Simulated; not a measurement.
# CaGaSnH: a two-dimensional strain map, part 2 of 2

Aim: for CaGaSnH, map the energy over biaxial and axial strain.

DFT r2SCAN, scalar-relativistic, plane waves, PAW. Earlier steps stand in the parts before.

## (10) At p = 0.050, q = -0.050

Input file input.yaml:

```yaml
crystal:
  lattice:
    - [4.6044579082, 0.0, 0.0]
    - [-2.3022289541, 3.9875775192, 0.0]
    - [0.0, 0.0, 4.719505]
  atoms:
    - { symbol: Ca, position: [0.3333333333, 0.6666666667, 0.0] }
    - { symbol: Ga, position: [0.0, 0.0, 0.6164] }
    - { symbol: Sn, position: [0.6666666667, 0.3333333333, 0.4465] }
    - { symbol: H, position: [0.0, 0.0, 0.964] }
basis:
  ecutwfc: 500
kpoints:
  mp_grid: { grid: [12, 12, 8] }
hamiltonian:
  xc: r2scan
scf:
  occupations: { method: gaussian, width: 0.05 }
output:
  forces: true
  stress: true
  eigenvalues: true
  write_density: true
  write_potential: true
  elf: true
  volumetric_format: npy
```

Started as:

```console
$ dft run input.yaml --threads 1 --pin off --max-ram 2560MiB --backend cpu --events-out ev --progress --plain --runs-dir out
```

The program printed:

```text
Warning: RAYON_NUM_THREADS=1 ignored (pool sized by the plan → 1); use --threads N
Engine: dft, aarch64-unknown-linux-gnu
Pseudopotentials: kind: paw
Pseudopotential: Ca, paw, valence charge 10, recommended cutoff 500 eV (meta_gga), Ca.paw
Pseudopotential: Ga, paw, valence charge 13, recommended cutoff 500 eV (meta_gga), Ga.paw
Pseudopotential: Sn, paw, valence charge 14, recommended cutoff 500 eV (meta_gga), Sn.paw
Pseudopotential: H, paw, valence charge 1, recommended cutoff 500 eV (meta_gga), H.paw
Functional definition: r2SCAN
  parameter k0 = 0.174
  parameter k1 = 0.065
  parameter a1 = 4.9479
  exchange = r2scan_x(k0 = k0, k1 = k1, a1 = a1)
  correlation = r2scan_c
Crystal: 4 atoms, lattice volume = 86.653 Å³
Basis set: ecut = 500 eV, 2219 PW (Γ), exchange–correlation on 144×144×144 points (64 copies of the dense FFT grid, shifted against one another)
Bands: 23, of which v1, the nominal top of the filled ones, is band 19 counted from 1 (18 counted from 0)
Symmetry: 6 space group operations
Space group: P3m1 (ITA 156), of the structure as read, at distance tolerance 4.4e-5 Å
k-points: 131 of 1152 (time reversal used)
Non-local potential: Ca, projectors of the file, l = 0: 3, l = 1: 2, l = 2: 2
Non-local potential: Ga, projectors of the file, l = 0: 2, l = 1: 2, l = 2: 3, l = 3: 1
Non-local potential: Sn, projectors of the file, l = 0: 2, l = 1: 2, l = 2: 2, l = 3: 2
Non-local potential: H, projectors of the file, l = 0: 2, l = 1: 1
PAW form: soft (Blöchl's): semilocal exchange-correlation on the pseudo side does not see the compensation charge
PAW frozen core: Ca, regenerated for the run's functional (the file was generated under x = pbe(κ = 0.804, μ = 0.2195149727645171), c = pbe(β = 0.06672455060314922))
PAW frozen core: Ga, regenerated for the run's functional (the file was generated under x = pbe(κ = 0.804, μ = 0.2195149727645171), c = pbe(β = 0.06672455060314922))
PAW frozen core: Sn, regenerated for the run's functional (the file was generated under x = pbe(κ = 0.804, μ = 0.2195149727645171), c = pbe(β = 0.06672455060314922))
PAW one-centre angular grid: Ca, 302 points (default); XC on 160 Gauss nodes
PAW one-centre angular grid: Ga, 590 points (default); XC on 160 Gauss nodes
PAW one-centre angular grid: Sn, 590 points (default); XC on 249 of its mesh's 2787 points in the sphere
PAW one-centre angular grid: H, 302 points (default); XC on 160 Gauss nodes
Initial density: superposition of atomic densities (neutral atoms: chi_scale 0, normalization atom), corrected by the library's trained network
Initial wavefunctions: pseudopotential atomic-orbital guess
Functional: x = r2scan, c = r2scan; τ floored in thin density (d = 2e-4 eV/Å³)
SCF iter   1: F=—  HF=-11668.130868 eV  |F-HF|=—  |Δ(HF+E_count)|=         —  Δρ=7.39e-3  dr2=4.63e-2  dr2_τ=8.25e-3  ethr=1.77e-3  ⟨swp⟩=8.3  Hψ=16600  notcnv=0
preconditioner: auto → Resta (q_TF=auto, 2.378 Å⁻¹)  ε∞=2.7  [insulator: Δε(μ)=0.419 eV  Ē_g=18.117 eV  σ=0.050 eV  W_gap=1.00  n_scr=20 (ndim 8)  ℏωp=23.9 eV  f_vac=0.000  D(μ)=0.00/eV (n_scr^D=0)  ε∞_Penn≈2.7]
SCF iter   2: F=—  HF=-11668.162903 eV  |F-HF|=—  |Δ(HF+E_count)|=   3.20e-2  Δρ=2.82e-3  dr2=9.17e-3  dr2_τ=1.96e-4  ethr=1.22e-4  ⟨swp⟩=2.8  Hψ=7024  notcnv=0
SCF iter   3: F=—  HF=-11668.161903 eV  |F-HF|=—  |Δ(HF+E_count)|=   1.00e-3  Δρ=1.52e-3  dr2=1.53e-3  dr2_τ=5.09e-5  ethr=2.41e-5  ⟨swp⟩=2.0  Hψ=5187  notcnv=0
SCF iter   4: F=—  HF=-11668.161853 eV  |F-HF|=—  |Δ(HF+E_count)|=   5.04e-5  Δρ=3.88e-4  dr2=1.09e-4  dr2_τ=9.66e-6  ethr=4.04e-6  ⟨swp⟩=2.0  Hψ=4323  notcnv=0
SCF iter   5: F=—  HF=-11668.161904 eV  |F-HF|=—  |Δ(HF+E_count)|=   5.15e-5  Δρ=9.71e-5  dr2=9.44e-6  dr2_τ=3.41e-7  ethr=2.87e-7  ⟨swp⟩=2.0  Hψ=5287  notcnv=0
SCF iter   6: F=—  HF=-11668.161914 eV  |F-HF|=—  |Δ(HF+E_count)|=   9.45e-6  Δρ=1.80e-5  dr2=3.08e-7  dr2_τ=6.92e-9  ethr=2.49e-8  ⟨swp⟩=2.0  Hψ=5367  notcnv=0
SCF iter   7: F=-11668.161914 eV  HF=-11668.161914 eV  |F-HF|=1.21e-8  |Δ(HF+E_count)|=   2.34e-7  Δρ=4.66e-6  dr2=2.53e-8  dr2_τ=7.90e-10  ethr=2.63e-10  ⟨swp⟩=11.1  Hψ=23021  notcnv=0
SCF 1 converged in 7 iterations: F = -11668.161914 eV  dr2 = 2.53e-8
SCF converged after 7 iterations
Free energy (F): -11668.161914 eV
Harris-Foulkes:  -11668.161914 eV  (|F-HF|=1.21e-8)
Internal energy: -11668.161914 eV  (E = F + TS)
E sigma→0 (E₀):  -11668.161914 eV
Fermi energy:    8.004814 eV
--- Per-component energies (eV) ---
  E_band       = -347.044251
  E_kinetic    = 591.257364
  E_local      = -3903.915932  (includes V_loc(G=0)·N_el)
  E_nonlocal   = 456.950003
  E_hartree    = 1853.348612
  E_xc         = -581.655157
  E_vxc        = -369.319898  (∫ρ·V_xc dr)
  E_paw        = -7027.511977  (= ΣΔE_a)
  E_vpaw       = -850.942445  (= ΣTr[D̂ρ^β])
  E_aug_tail   = -0.000478  (compensation charges beyond the density's cutoff)
  E_vtau       = 22.227227  (kinetic-family band-sum trace: ∫τ·v_τ [+ j·A + Jᵃ·Aᵃ] dr)
  E_ewald      = -3056.495933
  E_core_change = -0.138415  (= ΣΔE_core)
  E_smearing   = -0.000000  (= −TS)
  E_closure    = 0.000000  (closes the sum)
  Σ components = -11668.161914   (vs F -11668.161914, Δ=0.00e0)
--- Forces (eV/Å), atoms counted from 1 ---
  atom   1  Ca     0.00000000    -0.00000000     0.06561103
  atom   2  Ga    -0.00000000    -0.00000000    -0.40707879
  atom   3  Sn    -0.00000000     0.00000000     0.03240735
  atom   4  H      0.00000000     0.00000000     0.30912220
  max |Σ_I F_I| component: 6.18e-5 eV/Å
--- Stress (GPa, compression-positive) ---
       -6.384412      -0.000000       0.000000
       -0.000000      -6.384412      -0.000000
        0.000000      -0.000000       1.578232
  P = ⅓ Tr σ = -3.7302 GPa (-37.302 kbar)
--- Band table (eV; the first three rows and the last of 131) ---
  k-point 0: bands = ["-35.8802", "-16.0244", "-15.9647", "-15.9647", "-13.8474", "-13.8474", "-13.7713", "-13.7713", "-13.7521", "-7.6982", "-7.6093", "-7.6093", "-7.5740", "-7.5740", "-2.3442", "2.9784", "6.3358", "6.9653", "6.9653", "8.5809", "10.3546", "10.3546", "10.8888"]
  k-point 1: bands = ["-35.8801", "-16.0262", "-15.9646", "-15.9646", "-13.8475", "-13.8475", "-13.7713", "-13.7713", "-13.7514", "-7.6965", "-7.6094", "-7.6094", "-7.5741", "-7.5741", "-2.2640", "2.6644", "6.4482", "7.0472", "7.0472", "8.8002", "10.0000", "10.0000", "10.9788"]
  k-point 2: bands = ["-35.8800", "-16.0304", "-15.9643", "-15.9643", "-13.8479", "-13.8479", "-13.7713", "-13.7713", "-13.7497", "-7.6923", "-7.6097", "-7.6097", "-7.5744", "-7.5744", "-2.0436", "1.9760", "6.7521", "7.2771", "7.2771", "9.0304", "9.5264", "9.5264", "10.9465"]
  k-point 130: bands = ["-35.8788", "-16.0325", "-15.9822", "-15.9764", "-13.8457", "-13.8430", "-13.7736", "-13.7709", "-13.7417", "-7.6742", "-7.6187", "-7.5989", "-7.5774", "-7.5757", "0.3950", "0.6351", "3.2345", "4.7221", "5.8164", "9.1995", "11.0040", "11.0617", "11.5482"]
```

Wall time 85 s (1 thread of Arm Neoverse V1, shared host); peak memory 0.65 GiB.

Density in a lattice plane of the grid's cell (edges 4.60 and 4.72 Å, at 0.000 of the third edge), which holds Ga and H.

Ten even steps from ' ' (0.05 e/Å³) to '@' (44.53 e/Å³):
```
                                                
                                                
                                                
                                                
                                                
::..                                          ..
%%++..                                      ..++
@@**::                                      ::**
==::..                                      ..::
                                                
                                                
                                                
                                                
                                                
                                                
                                                
                                                
                                                
                                                
                                                
```
Columns run along the first of these edges and rows up along the second, over one cell in 24 and 20 even steps from the bottom left corner. Atoms in the plane (fractional): Ga at (0.00, 0.62), H at (0.00, 0.96).

ELF in the same plane.

Ten even steps from ' ' (0.02) to '@' (1.00):
```
@@@@@@@@%%++::                      ::++%%@@@@@@
@@@@@@%%##++::                      ::++##%%@@@@
######**++==::..                  ..::==++**####
------------::::::..............::::::----------
....::::::::----------::::::----------::::::::..
      ..::::--======================--::::..    
..    ..::::--++++++==========++++++--::::..    
::    ..::::==++++++==========++++++==::::..    
      ..::--==++++++====--====++++++==--::..    
......::::--++++++====------====++++++--::::....
::::::::--==++++======------======++++==--::::::
::::::----==============================----::::
::::::::------======================------::::::
..........::::--====++++++++++====--::::........
          ....::--==++++++++++==--::....        
....        ....::--------------::....        ..
++==--::..      ..................      ..::--==
@@%%%%**--..                          ..--**%%%%
@@@@@@@@##--..                      ..--##@@@@@@
@@@@@@@@%%++..                      ..++%%@@@@@@
```
Columns run along the first of these edges and rows up along the second, over one cell in 24 and 20 even steps from the bottom left corner. Atoms in the plane (fractional): Ga at (0.00, 0.62), H at (0.00, 0.96).

Both are smooth fields of the valence electrons: close to the nuclei they are not physical.

The highest ELF values outside the cores: 1.00 at H; 0.77 beside Sn, off the lines to its neighbours, 1.5 Å from Sn; 0.65 on the Ga–Sn line, 1.3 Å from Ga.

## (11) p = 0.050, q = 0.000

Edit input.yaml of step 10 so:

```diff
@@ -4,3 +4,3 @@
     - [-2.3022289541, 3.9875775192, 0.0]
-    - [0.0, 0.0, 4.719505]
+    - [0.0, 0.0, 4.9679]
   atoms:
@@ -22,5 +22 @@
   eigenvalues: true
-  write_density: true
-  write_potential: true
-  elf: true
-  volumetric_format: npy
```

Started as:

```console
$ dft run input.yaml --threads 1 --pin off --max-ram 2560MiB --backend cpu --events-out ev --progress --plain --runs-dir out
```

The program printed (excerpt; [...] marks lines left out):

```text
[...]
SCF converged after 7 iterations
Free energy (F): -11668.147916 eV
[...]
E sigma→0 (E₀):  -11668.147916 eV
Fermi energy:    7.547268 eV
[...]
--- Forces (eV/Å), atoms counted from 1 ---
  atom   1  Ca     0.00000000    -0.00000000    -0.00598815
  atom   2  Ga     0.00000000    -0.00000000    -0.00019821
  atom   3  Sn    -0.00000000     0.00000000     0.20443176
  atom   4  H     -0.00000000     0.00000000    -0.19821055
[...]
--- Stress (GPa, compression-positive) ---
       -6.784861      -0.000000       0.000000
       -0.000000      -6.784861      -0.000000
        0.000000      -0.000000      -2.355051
  P = ⅓ Tr σ = -5.3083 GPa (-53.083 kbar)
--- Band table (eV; the first three rows and the last of 131) ---
[... band rows left out ...]
[...]
```

Wall time 76 s (1 thread of Arm Neoverse V1, shared host); peak memory 0.69 GiB.

## (12) p = 0.050, q = 0.050

Edit input.yaml of step 11 so:

```diff
@@ -4,3 +4,3 @@
     - [-2.3022289541, 3.9875775192, 0.0]
-    - [0.0, 0.0, 4.9679]
+    - [0.0, 0.0, 5.216295]
   atoms:
```

Started as:

```console
$ dft run input.yaml --threads 1 --pin off --max-ram 2560MiB --backend cpu --events-out ev --progress --plain --runs-dir out
```

The program printed (excerpt; [...] marks lines left out):

```text
Warning: RAYON_NUM_THREADS=1 ignored (pool sized by the plan → 1); use --threads N
[...]
[... 4 set-up lines as earlier in the session ...]
[...]
  atom   1  Ca     0.00000000     0.00000000    -0.06654654
  atom   2  Ga     0.00000000     0.00000000     0.16193802
  atom   3  Sn    -0.00000000    -0.00000000     0.39138932
  atom   4  H      0.00000000    -0.00000000    -0.48676360
[...]
--- Stress (GPa, compression-positive) ---
       -6.960596       0.000000       0.000000
        0.000000      -6.960596      -0.000000
        0.000000      -0.000000      -5.193496
  P = ⅓ Tr σ = -6.3716 GPa (-63.716 kbar)
--- Band table (eV; the first three rows and the last of 131) ---
[... band rows left out ...]
[...]
```

It took 74 s on 1 thread of Arm Neoverse V1, shared host; peak memory 0.7 GiB.

## (13) Point p = -0.050, q = -0.025

Edit input.yaml of step 12 so:

```diff
@@ -2,5 +2,5 @@
   lattice:
-    - [4.6044579082, 0.0, 0.0]
-    - [-2.3022289541, 3.9875775192, 0.0]
-    - [0.0, 0.0, 5.216295]
+    - [4.1659381074, 0.0, 0.0]
+    - [-2.0829690537, 3.6078082316, 0.0]
+    - [0.0, 0.0, 4.8437025]
   atoms:
```

Started as:

```console
$ dft run input.yaml --threads 1 --pin off --max-ram 2560MiB --backend cpu --events-out ev --progress --plain --runs-dir out
```

The program printed (excerpt; [...] marks lines left out):

```text
[...]
SCF converged after 7 iterations
Free energy (F): -11668.198940 eV
[...]
E sigma→0 (E₀):  -11668.198925 eV
Entropy (-TS):   -0.000029 eV (-0.007 meV/atom)
Fermi energy:    10.316719 eV
[...]
--- Forces (eV/Å), atoms counted from 1 ---
  atom   1  Ca    -0.00000000     0.00000000     0.02673129
  atom   2  Ga     0.00000000     0.00000000     0.08600325
  atom   3  Sn     0.00000000    -0.00000000    -0.13990535
  atom   4  H      0.00000000     0.00000000     0.02714415
[...]
--- Stress (GPa, compression-positive) ---
        9.130756      -0.000000      -0.000000
       -0.000000       9.130756       0.000000
       -0.000000       0.000000       4.094230
  P = ⅓ Tr σ = 7.4519 GPa (74.519 kbar)
--- Band table (eV; the first three rows and the last of 131) ---
[... band rows left out ...]
[...]
```

Run time: 58 s. Hardware: 1 thread of Arm Neoverse V1, shared host; peak memory 0.6 GiB.

## (14) At p = -0.050, q = 0.025

Edit input.yaml of step 13 so:

```diff
@@ -4,3 +4,3 @@
     - [-2.0829690537, 3.6078082316, 0.0]
-    - [0.0, 0.0, 4.8437025]
+    - [0.0, 0.0, 5.0920975]
   atoms:
```

Started as:

```console
$ dft run input.yaml --threads 1 --pin off --max-ram 2560MiB --backend cpu --events-out ev --progress --plain --runs-dir out
```

The program printed (excerpt; [...] marks lines left out):

```text
Warning: RAYON_NUM_THREADS=1 ignored (pool sized by the plan → 1); use --threads N
[...]
[... 4 set-up lines as earlier in the session ...]
[...]
  atom   1  Ca    -0.00000000     0.00000000    -0.03000756
  atom   2  Ga     0.00000000     0.00000000     0.34869950
  atom   3  Sn     0.00000000    -0.00000000     0.02302874
  atom   4  H     -0.00000000    -0.00000000    -0.34175241
[...]
--- Stress (GPa, compression-positive) ---
        7.224378       0.000000       0.000000
        0.000000       7.224378      -0.000000
        0.000000      -0.000000      -0.940337
  P = ⅓ Tr σ = 4.5028 GPa (45.028 kbar)
--- Band table (eV; the first three rows and the last of 131) ---
[... band rows left out ...]
[...]
```

Wall time 62 s (1 thread of Arm Neoverse V1, shared host); peak memory 0.63 GiB.

## (15) p = -0.025, q = -0.050

Edit input.yaml of step 14 so:

```diff
@@ -2,5 +2,5 @@
   lattice:
-    - [4.1659381074, 0.0, 0.0]
-    - [-2.0829690537, 3.6078082316, 0.0]
-    - [0.0, 0.0, 5.0920975]
+    - [4.2755680576, 0.0, 0.0]
+    - [-2.1377840288, 3.7027505535, 0.0]
+    - [0.0, 0.0, 4.719505]
   atoms:
```

Started as:

```console
$ dft run input.yaml --threads 1 --pin off --max-ram 2560MiB --backend cpu --events-out ev --progress --plain --runs-dir out
```

The program printed (excerpt; [...] marks lines left out):

```text
Warning: RAYON_NUM_THREADS=1 ignored (pool sized by the plan → 1); use --threads N
[...]
[... 4 set-up lines as earlier in the session ...]
[...]
  atom   1  Ca     0.00000000    -0.00000000     0.06253377
  atom   2  Ga     0.00000000    -0.00000000    -0.29309488
  atom   3  Sn    -0.00000000     0.00000000    -0.07896723
  atom   4  H     -0.00000000     0.00000000     0.30950175
[...]
--- Stress (GPa, compression-positive) ---
        4.280062       0.000000       0.000000
        0.000000       4.280062      -0.000000
        0.000000      -0.000000       5.312016
  P = ⅓ Tr σ = 4.6240 GPa (46.240 kbar)
--- Band table (eV; the first three rows and the last of 131) ---
[... band rows left out ...]
[...]
```

Wall time 64 s (1 thread of Arm Neoverse V1, shared host); peak memory 0.61 GiB.

## (16) At p = -0.025, q = 0.000

Edit input.yaml of step 15 so:

```diff
@@ -4,3 +4,3 @@
     - [-2.1377840288, 3.7027505535, 0.0]
-    - [0.0, 0.0, 4.719505]
+    - [0.0, 0.0, 4.9679]
   atoms:
@@ -22 +22,5 @@
   eigenvalues: true
+  write_density: true
+  write_potential: true
+  elf: true
+  volumetric_format: npy
```

Started as:

```console
$ dft run input.yaml --threads 1 --pin off --max-ram 2560MiB --backend cpu --events-out ev --progress --plain --runs-dir out
```

The program printed (excerpt; [...] marks lines left out):

```text
[...]
SCF converged after 7 iterations
Free energy (F): -11668.362805 eV
[...]
E sigma→0 (E₀):  -11668.362804 eV
Entropy (-TS):   -0.000002 eV (-0.001 meV/atom)
Fermi energy:    9.354690 eV
[...]
--- Forces (eV/Å), atoms counted from 1 ---
  atom   1  Ca     0.00000000    -0.00000000    -0.00508948
  atom   2  Ga     0.00000000    -0.00000000     0.10303129
  atom   3  Sn    -0.00000000     0.00000000     0.09040069
  atom   4  H     -0.00000000     0.00000000    -0.18836751
[...]
--- Stress (GPa, compression-positive) ---
        2.778505      -0.000000       0.000000
       -0.000000       2.778505      -0.000000
        0.000000      -0.000000      -0.031253
  P = ⅓ Tr σ = 1.8419 GPa (18.419 kbar)
--- Band table (eV; the first three rows and the last of 131) ---
[... band rows left out ...]
[...]
```

It took 84 s on 1 thread of Arm Neoverse V1, shared host; peak memory 0.62 GiB.

Density in a lattice plane of the grid's cell (edges 4.28 and 4.97 Å, at 0.000 of the third edge), which holds Ga and H.

Values in e/Å³, 12 rows by 10 columns:
```
 1.27  0.56  0.18  0.08  0.07  0.08  0.07  0.08  0.18  0.56
 0.56  0.40  0.19  0.09  0.07  0.06  0.07  0.09  0.19  0.40
 1.69  0.78  0.28  0.14  0.09  0.08  0.09  0.14  0.28  0.78
26.66  5.03  0.51  0.21  0.14  0.13  0.14  0.21  0.51  5.03
37.50  6.64  0.58  0.26  0.19  0.18  0.19  0.26  0.58  6.64
 3.16  1.12  0.37  0.24  0.22  0.23  0.22  0.24  0.37  1.12
 0.33  0.26  0.20  0.19  0.21  0.24  0.21  0.19  0.20  0.26
 0.09  0.10  0.11  0.13  0.17  0.19  0.17  0.13  0.11  0.10
 0.04  0.05  0.06  0.09  0.12  0.14  0.12  0.09  0.06  0.05
 0.06  0.07  0.06  0.06  0.09  0.10  0.09  0.06  0.06  0.07
 0.27  0.19  0.09  0.06  0.08  0.10  0.08  0.06  0.09  0.19
 1.28  0.50  0.15  0.07  0.08  0.10  0.08  0.07  0.15  0.50
```
Columns run along the first of these edges and rows up along the second, over one cell in 10 and 12 even steps from the bottom left corner. Atoms in the plane (fractional): Ga at (0.00, 0.62), H at (0.00, 0.96).

ELF in the same plane.

Values, 12 rows by 10 columns:
```
0.98 0.97 0.67 0.10 0.03 0.03 0.03 0.10 0.67 0.97
0.63 0.59 0.42 0.19 0.07 0.05 0.07 0.19 0.42 0.59
0.16 0.22 0.29 0.39 0.33 0.27 0.33 0.39 0.29 0.22
0.09 0.09 0.29 0.51 0.51 0.44 0.51 0.51 0.29 0.09
0.20 0.07 0.31 0.57 0.51 0.41 0.51 0.57 0.31 0.07
0.15 0.22 0.37 0.57 0.43 0.34 0.43 0.57 0.37 0.22
0.25 0.28 0.44 0.50 0.42 0.37 0.42 0.51 0.44 0.28
0.17 0.21 0.32 0.45 0.51 0.51 0.51 0.45 0.32 0.21
0.05 0.07 0.15 0.36 0.52 0.55 0.52 0.36 0.15 0.07
0.31 0.19 0.09 0.13 0.17 0.18 0.17 0.13 0.09 0.19
0.95 0.87 0.33 0.05 0.04 0.05 0.04 0.05 0.33 0.87
0.99 0.99 0.67 0.07 0.03 0.06 0.04 0.06 0.67 0.99
```
Columns run along the first of these edges and rows up along the second, over one cell in 10 and 12 even steps from the bottom left corner. Atoms in the plane (fractional): Ga at (0.00, 0.62), H at (0.00, 0.96).

Both are smooth fields of the valence electrons: close to the nuclei they are not physical.

Outside the cores ELF peaks at 1.00 at H; 0.79 beside Sn, off the lines to its neighbours, 1.6 Å from Sn; 0.66 between the atoms, 1.4 Å from Ga.

## (17) All points together

Energy above the undisturbed cell in meV/atom; points alike by symmetry are filled in, and a dash was not computed:

```csv
p \ q,-0.050,-0.025,0.000,0.025,0.050
-0.050,61.3,44.9,37.0,36.4,42.0
-0.025,19.3,–,3.9,–,–
0.000,8.0,–,0.0,–,18.7
0.025,–,–,–,–,–
0.050,54.1,–,57.6,–,85.1
```

Pressure in GPa:

| p \ q | -0.050 | -0.025 | 0.000 | 0.025 | 0.050 |
| --- | --- | --- | --- | --- | --- |
| -0.050 | 9.3 | 7.5 | 5.9 | 4.5 | 3.3 |
| -0.025 | 4.6 | – | 1.8 | – | – |
| 0.000 | 1.0 | – | -1.2 | – | -2.9 |
| 0.025 | – | – | – | – | – |
| 0.050 | -3.7 | – | -5.3 | – | -6.4 |

Gap on the mesh in eV:

```
 p \ q  -0.050  -0.025  0.000  0.025  0.050
-0.050    0.31    0.11   0.00   0.00   0.00
-0.025    0.59       –   0.19      –      –
 0.000    0.61       –   0.44      –   0.09
 0.025       –       –      –      –      –
 0.050    0.48       –   0.41      –   0.33
```

Where the gap reads zero, the mesh chosen for the insulator is on the coarse side.

## (18) Results

What follows sums up all 2 parts.

```
                         quantity                                     value
                    highest point  85.1 meV/atom at (p, q) = (0.050, 0.050)
lowest point away from the origin           3.9 meV/atom at (-0.025, 0.000)
```

What this shows: No computed point lies below the origin. At |p| = |q| = 0.050, points where p and q have the same sign cost 73.2 meV/atom on average, those of opposite sign 48.1: stretching in the plane is cheaper with a contraction along z. The gap on the mesh runs from 0.00 to 0.61 eV over the map.

Spin-orbit coupling is left out, though the cell holds Sn; it can move the gap.
